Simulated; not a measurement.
Nudged elastic band run: Ca8SiH2F16

The input (input.yaml):

```yaml
crystal:
  lattice:
    - [7.501413, 0.0, 0.0]
    - [0.0, 5.3043, 0.0]
    - [0.0, 0.0, 17.62606]
  atoms:
    - { symbol: Ca, position: [0.0, 0.0, 0.0567342] }
    - { symbol: F, position: [0.25, 0.25, 0.0567342] }
    - { symbol: F, position: [0.99970794, 0.25029961, 0.16736174] }
    - { symbol: Ca, position: [0.74754826, 0.49807096, 0.16536895] }
    - { symbol: F, position: [1.00124485, 0.75935573, 0.16730792] }
    - { symbol: F, position: [0.25, 0.75, 0.0567342] }
    - { symbol: Ca, position: [0.25219121, 0.49632404, 0.16495812] }
    - { symbol: F, position: [0.49843795, 0.75220366, 0.17634193] }
    - { symbol: F, position: [0.75, 0.75, 0.0567342] }
    - { symbol: Ca, position: [0.5, 0.0, 0.0567342] }
    - { symbol: F, position: [0.75, 0.25, 0.0567342] }
    - { symbol: F, position: [0.50030075, 0.24210801, 0.16345422] }
    - { symbol: Ca, position: [0.49986935, -0.02564162, 0.29156682] }
    - { symbol: F, position: [0.73632353, 0.2438375, 0.2782312] }
    - { symbol: F, position: [0.50006042, 0.21286426, 0.40270863] }
    - { symbol: Ca, position: [0.2625569, 0.46262986, 0.39681149] }
    - { symbol: F, position: [0.50097704, 0.70908645, 0.3917058] }
    - { symbol: F, position: [0.77555772, 0.73556137, 0.29189679] }
    - { symbol: Ca, position: [0.74043387, 0.46514324, 0.395366] }
    - { symbol: F, position: [0.17248373, 0.65096597, 0.50673894] }
    - { symbol: F, position: [0.22103792, 0.73827504, 0.29620329] }
    - { symbol: Ca, position: [-0.00054452, 0.01719675, 0.27676748] }
    - { symbol: F, position: [0.2644082, 0.24605357, 0.2781818] }
    - { symbol: F, position: [0.0022341, 0.25246838, 0.38550789] }
    - { symbol: Si, position: [0.94859849, 0.735444, 0.5221474] }
    - { symbol: H, position: [0.93004062, 0.64322001, 0.60349718] }
    - { symbol: H, position: [0.97703434, 1.01378688, 0.53871146] }
basis:
  ecutwfc: 420.0
kpoints:
  mp_grid: { grid: [2, 2, 1] }
hamiltonian:
  xc: pbe
  pseudopotentials: { kind: paw, paw: { folder: soft_1 } }
scf:
  occupations: { method: fermi_dirac, width: 0.02 }
  lower_state_search: "off"
neb:
  images: 5
  f_tol: 0.05
  initial_path: idpp
  max_iterations: 49
  constraints: [{ sites: [0, 1, 5, 8, 9, 10] }]
  final_atoms:
    - { symbol: Ca, position: [0.0, 0.0, 0.05673418] }
    - { symbol: F, position: [0.25, 0.25, 0.05673418] }
    - { symbol: F, position: [0.99964661, 0.25049771, 0.16736902] }
    - { symbol: Ca, position: [0.7475266, 0.49830754, 0.16533547] }
    - { symbol: F, position: [1.00132171, 0.75968169, 0.1673626] }
    - { symbol: F, position: [0.25, 0.75, 0.05673418] }
    - { symbol: Ca, position: [0.25216329, 0.49637815, 0.16493198] }
    - { symbol: F, position: [0.4983308, 0.75222069, 0.17641585] }
    - { symbol: F, position: [0.75, 0.75, 0.05673418] }
    - { symbol: Ca, position: [0.5, 0.0, 0.05673418] }
    - { symbol: F, position: [0.75, 0.25, 0.05673418] }
    - { symbol: F, position: [0.50029897, 0.24212341, 0.16350972] }
    - { symbol: Ca, position: [0.49969377, -0.02491943, 0.29155654] }
    - { symbol: F, position: [0.73648658, 0.24423827, 0.27808676] }
    - { symbol: F, position: [0.49991447, 0.21336221, 0.40254281] }
    - { symbol: Ca, position: [0.26226773, 0.46298649, 0.39694524] }
    - { symbol: F, position: [0.50081623, 0.70981638, 0.39174022] }
    - { symbol: F, position: [0.77547903, 0.73612845, 0.29190144] }
    - { symbol: Ca, position: [0.74028515, 0.46542408, 0.39510683] }
    - { symbol: F, position: [0.17429519, 0.64208622, 0.50840303] }
    - { symbol: F, position: [0.22081281, 0.73882203, 0.29640275] }
    - { symbol: Ca, position: [-0.00060537, 0.0176185, 0.27683113] }
    - { symbol: F, position: [0.26406714, 0.24669886, 0.27818438] }
    - { symbol: F, position: [0.00206945, 0.25174147, 0.38570819] }
    - { symbol: Si, position: [0.95093753, 0.72972279, 0.52317685] }
    - { symbol: H, position: [0.98139108, 0.0056837, 0.54198053] }
    - { symbol: H, position: [0.9289504, 0.63129945, 0.60365003] }
  order_check: true
```

Launched with:

```bash
$ dft run input.yaml --threads 2 --pin off --max-ram 5120MiB --backend cpu --events-out ev --progress --plain --runs-dir out
```

Output, in part (warnings, iteration lines):

```
NEB end point (image 0): max|allowed force component| = 2.933e-2 eV/Å (the criterion of neb.relax_end_points is 1.000e-2)
NEB end point (image 6): max|allowed force component| = 2.909e-2 eV/Å (the criterion of neb.relax_end_points is 1.000e-2)
NEB iter   1: max|band force component| = 2.504e0 eV/Å  barrier→ = 2.6376 eV  barrier← = 2.6381 eV  Δτ_max = 0.2000 Å  (74 SCF iters)
NEB iter   2: max|band force component| = 2.002e0 eV/Å  barrier→ = 2.2251 eV  barrier← = 2.2256 eV  Δτ_max = 0.2000 Å  (40 SCF iters)
NEB iter   3: max|band force component| = 1.826e0 eV/Å  barrier→ = 1.7945 eV  barrier← = 1.7950 eV  Δτ_max = 0.0999 Å  (38 SCF iters)
NEB iter   4: max|band force component| = 1.351e0 eV/Å  barrier→ = 1.6237 eV  barrier← = 1.6241 eV  Δτ_max = 0.2000 Å  (36 SCF iters)
NEB iter   5: max|band force component| = 6.794e-1 eV/Å  barrier→ = 1.0658 eV  barrier← = 1.0663 eV  Δτ_max = 0.2000 Å  (38 SCF iters)
NEB iter   6: max|band force component| = 2.303e0 eV/Å  barrier→ = 0.9539 eV  barrier← = 0.9544 eV  CI = image 4  Δτ_max = 0.2000 Å  (35 SCF iters)
NEB iter   7: max|band force component| = 2.728e0 eV/Å  barrier→ = 1.2100 eV  barrier← = 1.2104 eV  CI = image 4  Δτ_max = 0.2000 Å  (34 SCF iters)
NEB iter   8: max|band force component| = 2.355e0 eV/Å  barrier→ = 1.3866 eV  barrier← = 1.3871 eV  CI = image 4  Δτ_max = 0.2000 Å  (35 SCF iters)
NEB iter   9: max|band force component| = 2.001e0 eV/Å  barrier→ = 1.4927 eV  barrier← = 1.4932 eV  CI = image 4  Δτ_max = 0.2000 Å  (36 SCF iters)
NEB iter  10: max|band force component| = 1.594e0 eV/Å  barrier→ = 1.5790 eV  barrier← = 1.5795 eV  CI = image 4  Δτ_max = 0.1926 Å  (38 SCF iters)
NEB iter  11: max|band force component| = 1.154e0 eV/Å  barrier→ = 1.7130 eV  barrier← = 1.7134 eV  CI = image 4  Δτ_max = 0.2000 Å  (34 SCF iters)
NEB iter  12: max|band force component| = 6.119e-1 eV/Å  barrier→ = 1.7873 eV  barrier← = 1.7878 eV  CI = image 4  Δτ_max = 0.1608 Å  (39 SCF iters)
NEB iter  13: max|band force component| = 2.098e-1 eV/Å  barrier→ = 1.7829 eV  barrier← = 1.7834 eV  CI = image 4  Δτ_max = 0.1267 Å  (36 SCF iters)
NEB iter  14: max|band force component| = 1.295e-1 eV/Å  barrier→ = 1.7745 eV  barrier← = 1.7750 eV  CI = image 4  Δτ_max = 0.0961 Å  (31 SCF iters)
NEB iter  15: max|band force component| = 1.434e-1 eV/Å  barrier→ = 1.7690 eV  barrier← = 1.7694 eV  CI = image 4  Δτ_max = 0.0479 Å  (33 SCF iters)
NEB iter  16: max|band force component| = 4.666e-2 eV/Å  barrier→ = 1.7660 eV  barrier← = 1.7665 eV  CI = image 4  Δτ_max = 0.0347 Å  (31 SCF iters)
NEB iter  17: max|band force component| = 1.821e-1 eV/Å  barrier→ = 1.7646 eV  barrier← = 1.7651 eV  CI = image 4  Δτ_max = 0.0836 Å  (7 SCF iters)
NEB iter  18: max|band force component| = 3.051e-2 eV/Å  barrier→ = 1.7641 eV  barrier← = 1.7646 eV  CI = image 4  Δτ_max = 0.0286 Å  (34 SCF iters)
NEB iter  19: max|band force component| = 3.290e-2 eV/Å  barrier→ = 1.7633 eV  barrier← = 1.7638 eV  CI = image 4  CI's point: of a kind that is not told: the force calls were inconclusive, a negative curvature could not be distinguished from the path's own, the only one lies far off the path, or fixed occupations may fill a level only in part  Δτ_max = 0.0000 Å  (281 SCF iters)
```

It converged. The band force fell under the threshold earlier too, but the program's further tests of the path sent the band on. Neighbouring images differ by up to 1.7 eV, so the band resolves the path poorly. By the program's own check the climbing image is of a kind that is not told: the force calls were inconclusive, a negative curvature could not be distinguished from the path's own, the only one lies far off the path, or fixed occupations may fill a level only in part (lowest curvatures found: -8.97 and 0.04 eV/Å²). Limits of this set-up: coarse k mesh, thin slab, slab without dipole correction, no dispersion correction for a molecule that may bind weakly.

Final band:

```json
{"image": "0", "path coordinate (Å)": "0.00", "energy (eV)": "0.00"}
{"image": "1", "path coordinate (Å)": "0.88", "energy (eV)": "0.04"}
{"image": "2", "path coordinate (Å)": "1.77", "energy (eV)": "0.18"}
{"image": "3", "path coordinate (Å)": "2.65", "energy (eV)": "0.32"}
{"image": "4", "path coordinate (Å)": "3.53", "energy (eV)": "1.76"}
{"image": "5", "path coordinate (Å)": "5.12", "energy (eV)": "0.07"}
{"image": "6", "path coordinate (Å)": "6.73", "energy (eV)": "0.00"}
```

Run time: 25 min on 2 threads of Arm Neoverse V1, with other jobs on the host, peak memory 2.3 GiB.
